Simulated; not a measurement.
# PbO2: checks on the settings of a gradient run, part 2 of 4

Aim: follow the field gradients at the nuclei of PbO2 through further changes. The cell is a COD entry. Its positions were relaxed in an earlier run. Planned: a check of grid with symmetry; a check of grid with ecutrho_ratio; a check of method with width; a check of method with width with grid.

DFT, r2SCAN, plane-wave PAW, default files, scalar-relativistic, as far as a step names no other.

**3. Trying other settings (kpoints.mp_grid.grid = [9, 8, 8], basis.ecutrho_ratio = 8)**

Input file input.yaml:

```yaml
crystal:
  lattice:
    - [4.947, 0.0, 0.0]
    - [0.0, 5.951, 0.0]
    - [0.0, 0.0, 5.497]
  atoms:
    - { symbol: Pb, position: [0.0, 0.1765641652, 0.25] }
    - { symbol: Pb, position: [0.5, 0.3234358348, 0.75] }
    - { symbol: Pb, position: [0.0, 0.8234358348, 0.75] }
    - { symbol: Pb, position: [0.5, 0.6765641652, 0.25] }
    - { symbol: O, position: [0.2658797494, 0.4041028384, 0.4273675399] }
    - { symbol: O, position: [0.2341202506, 0.0958971616, 0.9273675399] }
    - { symbol: O, position: [0.7658797494, 0.0958971616, 0.5726324601] }
    - { symbol: O, position: [0.7341202506, 0.4041028384, 0.0726324601] }
    - { symbol: O, position: [0.7341202506, 0.5958971616, 0.5726324601] }
    - { symbol: O, position: [0.7658797494, 0.9041028384, 0.0726324601] }
    - { symbol: O, position: [0.2341202506, 0.9041028384, 0.4273675399] }
    - { symbol: O, position: [0.2658797494, 0.5958971616, 0.9273675399] }
kpoints:
  mp_grid: { grid: [9, 8, 8] }
scf:
  occupations: { method: fermi_dirac, width: 0.05 }
hamiltonian:
  xc: r2scan
  pseudopotentials: { kind: paw }
output:
  forces: true
  stress: true
  populations: true
  efg: { quadrupole_moments_barn: { O: -0.02558 }, contact_densities: true }
basis:
  ecutrho_ratio: 8
```

The run is started by

```sh
$ dft run input.yaml --threads 4 --pin off --max-ram 8192MiB --backend cpu --events-out ev --progress --plain --runs-dir out
```

What it wrote:

```text
Warning: RAYON_NUM_THREADS=4 ignored (pool sized by the plan → 4); use --threads N
Pb: output.efg is read without spin–orbit coupling, which moves field gradients at and beside such atoms by some per cent and up to a factor of two; PAW files take it under magnetization.noncollinear and magnetization.spin_orbit
Engine: dft, aarch64-unknown-linux-gnu
Pseudopotentials: kind: paw
Pseudopotential: Pb, paw, valence charge 14, recommended cutoff 500 eV (meta_gga), Pb.paw
Pseudopotential: O, paw, valence charge 6, recommended cutoff 500 eV (meta_gga), O.paw
Functional definition: r2SCAN
  parameter k0 = 0.174
  parameter k1 = 0.065
  parameter a1 = 4.9479
  exchange = r2scan_x(k0 = k0, k1 = k1, a1 = a1)
  correlation = r2scan_c
Crystal: 12 atoms, lattice volume = 161.829 Å³
Basis set: ecut = 500 eV, 4099 PW (Γ), exchange–correlation on 216×256×240 points (64 copies of the dense FFT grid, shifted against one another)
Bands: 64, of which v1, the nominal top of the filled ones, is band 52 counted from 1 (51 counted from 0)
Symmetry: 8 space group operations
Space group: Pbcn (ITA 60), of the structure as read, at distance tolerance 5.4e-5 Å
k-points: 125 of 576
Non-local potential: Pb, projectors of the file, l = 0: 2, l = 1: 2, l = 2: 2, l = 3: 2
Non-local potential: O, projectors of the file, l = 0: 2, l = 1: 2, l = 2: 1
PAW form: soft (Blöchl's): semilocal exchange-correlation on the pseudo side does not see the compensation charge
PAW frozen core: Pb, regenerated for the run's functional (the file was generated under x = pbe(κ = 0.804, μ = 0.2195149727645171), c = pbe(β = 0.06672455060314922))
PAW frozen core: O, regenerated for the run's functional (the file was generated under x = pbe(κ = 0.804, μ = 0.2195149727645171), c = pbe(β = 0.06672455060314922))
PAW one-centre angular grid: Pb, 590 points (default); XC on 160 Gauss nodes
PAW one-centre angular grid: O, 302 points (default); XC on 160 Gauss nodes
Initial density: superposition of atomic densities (neutral atoms: chi_scale 0, normalization atom), corrected by the library's trained network
Initial wavefunctions: pseudopotential atomic-orbital guess
Functional: x = r2scan, c = r2scan; τ floored in thin density (d = 2e-4 eV/Å³)
SCF iter   1: F=—  HF=-52222.650651 eV  |F-HF|=—  |Δ(HF+E_count)|=         —  Δρ=1.10e-2  dr2=1.07e-1  dr2_τ=3.76e-1  ethr=1.77e-3  ⟨swp⟩=7.2  Hψ=38919  notcnv=0  defer=241
preconditioner: auto → Resta (q_TF=auto, 2.534 Å⁻¹)  ε∞=3.9  [insulator: Δε(μ)=0.205 eV  Ē_g=17.455 eV  σ=0.050 eV  W_gap=0.68  n_scr=42 (ndim 8)  ℏωp=29.8 eV  f_vac=0.039  D(μ)=0.17/eV (n_scr^D=0)  ε∞_Penn≈3.9]
SCF iter   2: F=—  HF=-52222.808959 eV  |F-HF|=—  |Δ(HF+E_count)|=   1.58e-1  Δρ=6.32e-3  dr2=3.62e-2  dr2_τ=1.30e-3  ethr=1.03e-4  ⟨swp⟩=2.4  Hψ=16293  notcnv=0  defer=935
SCF iter   3: F=—  HF=-52222.803723 eV  |F-HF|=—  |Δ(HF+E_count)|=   5.24e-3  Δρ=1.22e-3  dr2=1.71e-3  dr2_τ=1.88e-4  ethr=3.48e-5  ⟨swp⟩=2.4  Hψ=11715  notcnv=0  defer=935
SCF iter   4: F=—  HF=-52222.803890 eV  |F-HF|=—  |Δ(HF+E_count)|=   1.67e-4  Δρ=6.33e-4  dr2=5.69e-4  dr2_τ=9.93e-5  ethr=1.64e-6  ⟨swp⟩=2.8  Hψ=14269  notcnv=0  defer=935
SCF iter   5: F=—  HF=-52222.803811 eV  |F-HF|=—  |Δ(HF+E_count)|=   7.87e-5  Δρ=2.62e-4  dr2=1.27e-4  dr2_τ=2.21e-6  ethr=5.47e-7  ⟨swp⟩=2.3  Hψ=10791  notcnv=0  defer=935
SCF iter   6: F=—  HF=-52222.803795 eV  |F-HF|=—  |Δ(HF+E_count)|=   1.66e-5  Δρ=1.13e-4  dr2=2.12e-5  dr2_τ=5.40e-7  ethr=1.22e-7  ⟨swp⟩=2.7  Hψ=12138  notcnv=0  defer=935
SCF iter   7: F=—  HF=-52222.803695 eV  |F-HF|=—  |Δ(HF+E_count)|=   9.98e-5  Δρ=1.00e-5  dr2=1.91e-7  dr2_τ=7.53e-9  ethr=2.04e-8  ⟨swp⟩=2.3  Hψ=12062  notcnv=0  defer=935
SCF iter   8: F=-52222.803695 eV  HF=-52222.803695 eV  |F-HF|=1.15e-9  |Δ(HF+E_count)|=   1.30e-8  Δρ=2.31e-6  dr2=6.64e-9  dr2_τ=4.51e-10  ethr=9.62e-11  ⟨swp⟩=14.2  Hψ=49205  notcnv=0
SCF 1 converged in 8 iterations: F = -52222.803695 eV  dr2 = 6.64e-9
SCF converged after 8 iterations
Free energy (F): -52222.803695 eV
Harris-Foulkes:  -52222.803695 eV  (|F-HF|=1.15e-9)
Internal energy: -52222.800836 eV  (E = F + TS)
E sigma→0 (E₀):  -52222.802265 eV
Entropy (-TS):   -0.002859 eV (-0.238 meV/atom)
Fermi energy:    8.285575 eV
--- Per-component energies (eV) ---
  E_band       = -170.892191
  E_kinetic    = 2572.181628
  E_local      = -6526.100010  (includes V_loc(G=0)·N_el)
  E_nonlocal   = 1811.183198
  E_hartree    = 2515.923089
  E_xc         = -1395.151257
  E_vxc        = -1391.766279  (∫ρ·V_xc dr)
  E_paw        = -43074.288668  (= ΣΔE_a)
  E_vpaw       = -1761.509152  (= ΣTr[D̂ρ^β])
  E_aug_tail   = 0.000292  (compensation charges beyond the density's cutoff)
  E_vtau       = 93.274562  (kinetic-family band-sum trace: ∫τ·v_τ [+ j·A + Jᵃ·Aᵃ] dr)
  E_ewald      = -8130.155589
  E_core_change = 3.606482  (= ΣΔE_core)
  E_smearing   = -0.002859  (= −TS)
  E_closure    = -0.000000  (closes the sum)
  Σ components = -52222.803695   (vs F -52222.803695, Δ=0.00e0)
--- Forces (eV/Å), atoms counted from 1 ---
  atom   1  Pb    -0.00000000     0.00566583     0.00000000
  atom   2  Pb    -0.00000000    -0.00566583    -0.00000000
  atom   3  Pb    -0.00000000    -0.00566583     0.00000000
  atom   4  Pb    -0.00000000     0.00566583     0.00000000
  atom   5  O     -0.00269337     0.00141660     0.00767234
  atom   6  O      0.00269337    -0.00141660     0.00767234
  atom   7  O     -0.00269337    -0.00141660    -0.00767234
  atom   8  O      0.00269337     0.00141660    -0.00767234
  atom   9  O      0.00269337    -0.00141660    -0.00767234
  atom  10  O     -0.00269337     0.00141660    -0.00767234
  atom  11  O      0.00269337     0.00141660     0.00767234
  atom  12  O     -0.00269337    -0.00141660     0.00767234
  max |Σ_I F_I| component: 4.34e-18 eV/Å
--- Stress (GPa, compression-positive) ---
        3.471675       0.000000       0.000000
        0.000000       2.128820       0.000000
        0.000000       0.000000       1.804527
  P = ⅓ Tr σ = 2.4683 GPa (24.683 kbar)
--- PAW observables at the nuclei: V_zz in 10²¹ V/m², potentials from the cell's mean, atoms counted from 1 ---
  atom   1  Pb V_zz =    -7.498809   η = 0.1138   by run symmetry: allowed
            electrostatic potential = -17481.451162 V   contact ρ = 16524271.908016 e/Å³
  atom   2  Pb V_zz =    -7.498809   η = 0.1138   by run symmetry: allowed
            electrostatic potential = -17481.451162 V   contact ρ = 16524271.908016 e/Å³
  atom   3  Pb V_zz =    -7.498809   η = 0.1138   by run symmetry: allowed
            electrostatic potential = -17481.451162 V   contact ρ = 16524271.908016 e/Å³
  atom   4  Pb V_zz =    -7.498809   η = 0.1138   by run symmetry: allowed
            electrostatic potential = -17481.451162 V   contact ρ = 16524271.908016 e/Å³
  atom   5  O  V_zz =   -11.791287   η = 0.4631   by run symmetry: allowed   C_q = +7.2932 MHz
            electrostatic potential = -627.747525 V   contact ρ = 2154.374341 e/Å³
  atom   6  O  V_zz =   -11.791287   η = 0.4631   by run symmetry: allowed   C_q = +7.2932 MHz
            electrostatic potential = -627.747525 V   contact ρ = 2154.374341 e/Å³
  atom   7  O  V_zz =   -11.791287   η = 0.4631   by run symmetry: allowed   C_q = +7.2932 MHz
            electrostatic potential = -627.747525 V   contact ρ = 2154.374341 e/Å³
  atom   8  O  V_zz =   -11.791287   η = 0.4631   by run symmetry: allowed   C_q = +7.2932 MHz
            electrostatic potential = -627.747525 V   contact ρ = 2154.374341 e/Å³
  atom   9  O  V_zz =   -11.791287   η = 0.4631   by run symmetry: allowed   C_q = +7.2932 MHz
            electrostatic potential = -627.747525 V   contact ρ = 2154.374341 e/Å³
  atom  10  O  V_zz =   -11.791287   η = 0.4631   by run symmetry: allowed   C_q = +7.2932 MHz
            electrostatic potential = -627.747525 V   contact ρ = 2154.374341 e/Å³
  atom  11  O  V_zz =   -11.791287   η = 0.4631   by run symmetry: allowed   C_q = +7.2932 MHz
            electrostatic potential = -627.747525 V   contact ρ = 2154.374341 e/Å³
  atom  12  O  V_zz =   -11.791287   η = 0.4631   by run symmetry: allowed   C_q = +7.2932 MHz
            electrostatic potential = -627.747525 V   contact ρ = 2154.374341 e/Å³
--- Band table (eV; the first three rows and the last of 125) ---
  k-point 0: bands = ["-11.0151", "-10.6563", "-10.5417", "-10.3879", "-10.2393", "-9.7344", "-9.7112", "-9.4719", "-7.6578", "-7.4734", "-7.4337", "-7.4308", "-7.3720", "-7.3258", "-7.2742", "-7.1876", "-7.1868", "-7.1654", "-7.1396", "-7.1303", "-7.1127", "-7.0632", "-7.0609", "-6.9209", "-6.7810", "-5.5138", "-5.4550", "-5.2586", "0.0925", "0.9616", "1.0072", "3.7589", "4.0877", "4.2976", "4.4634", "5.4673", "5.4993", "5.8840", "6.1167", "6.4099", "6.4879", "6.4900", "6.7583", "6.9422", "7.2513", "7.5627", "7.6105", "7.8234", "7.8609", "7.9096", "7.9126", "7.9250", "8.1277", "12.6478", "12.6500", "13.2206", "15.1655", "16.1636", "16.5414", "18.1982", "18.3448", "18.4731", "19.0762", "19.2807"]
  k-point 1: bands = ["-10.9779", "-10.6331", "-10.5708", "-10.4974", "-10.0942", "-9.7830", "-9.6670", "-9.5420", "-7.6519", "-7.4843", "-7.4328", "-7.3728", "-7.3657", "-7.3188", "-7.2847", "-7.2250", "-7.1872", "-7.1405", "-7.1394", "-7.1358", "-7.1204", "-7.0711", "-7.0200", "-6.9624", "-6.8352", "-5.4769", "-5.4158", "-5.3217", "0.1350", "0.9775", "1.0825", "3.7827", "4.2026", "4.3393", "4.4252", "5.0541", "5.5901", "5.7920", "5.8155", "5.9619", "6.4447", "6.9139", "6.9666", "7.1346", "7.2881", "7.5353", "7.6492", "7.6732", "7.8243", "7.9144", "7.9281", "8.0513", "8.3987", "12.5457", "12.6589", "13.1731", "15.3780", "16.1513", "16.3255", "18.0109", "18.3811", "18.4742", "18.6221", "19.6129"]
  k-point 2: bands = ["-10.8715", "-10.6326", "-10.6144", "-10.5702", "-9.9111", "-9.8793", "-9.7121", "-9.5733", "-7.6343", "-7.5045", "-7.4413", "-7.3885", "-7.3259", "-7.2997", "-7.2786", "-7.2602", "-7.1835", "-7.1471", "-7.1446", "-7.1417", "-7.1357", "-7.0926", "-7.0232", "-6.9466", "-6.8447", "-5.5064", "-5.3931", "-5.3348", "0.2527", "0.8933", "1.4403", "3.8387", "4.3215", "4.4587", "4.5107", "4.6129", "4.7619", "5.2997", "5.6594", "6.3335", "6.5009", "7.0635", "7.1299", "7.2325", "7.3692", "7.4725", "7.5511", "7.7291", "7.7564", "7.9298", "7.9622", "8.0613", "9.2341", "12.2302", "12.6833", "13.0518", "15.9503", "15.9979", "16.1831", "17.3295", "17.6931", "18.9125", "19.0089", "19.4192"]
  k-point 124: bands = ["-10.6464", "-10.6464", "-10.6326", "-10.6326", "-9.8272", "-9.8272", "-9.7878", "-9.7878", "-7.4515", "-7.4515", "-7.4287", "-7.4287", "-7.2091", "-7.2091", "-7.1931", "-7.1931", "-7.1704", "-7.1704", "-7.1446", "-7.1446", "-7.1376", "-7.1376", "-7.0340", "-7.0340", "-6.1002", "-6.1002", "-5.9202", "-5.9202", "1.6329", "1.6329", "1.7969", "1.7969", "4.6855", "4.6855", "4.7043", "4.7043", "5.4171", "5.4171", "5.4217", "5.4217", "6.5191", "6.5191", "6.8128", "6.8128", "7.4424", "7.4424", "7.5331", "7.5331", "7.7391", "7.7391", "7.8786", "7.8786", "11.8768", "11.8768", "12.0809", "12.0809", "16.6333", "16.6333", "16.7096", "16.7096", "18.9113", "18.9113", "19.1680", "19.1680"]
--- Löwdin populations: 12 sites ---
  site symbol       q [e]
     0     Pb     12.3255
     1     Pb     12.3255
     2     Pb     12.3255
     3     Pb     12.3255
     4      O      6.7583
     5      O      6.7583
     6      O      6.7583
     7      O      6.7583
     8      O      6.7583
     9      O      6.7583
    10      O      6.7583
    11      O      6.7583
  spilling = 0.006075 (of n_electrons = 104.000000)
```

Wall time 61 s (4 threads of an Arm CPU, shared host); peak memory 2.2 GiB.

The run ends with no gap over 0.1 eV on the mesh, largest force 0.008 eV/Å, pressure 2.5 GPa.

Beside the values of step 1 (V_zz in 10²¹ V/m²):

```csv
site,atoms,"V_zz, r2SCAN relaxed","V_zz, new settings","η, r2SCAN relaxed","η, new settings"
Pb,"1, 2, 3, …",-7.48,-7.50,0.12,0.11
O,"5, 6, 7, …",-11.79,-11.79,0.46,0.46
```

The sizes of the gradients above 0.15 moved by 0.2 % at Pb (-7.481 to -7.499). The free energy moved by -0.1 meV/atom.

(Part 2 of 4 ends here.)
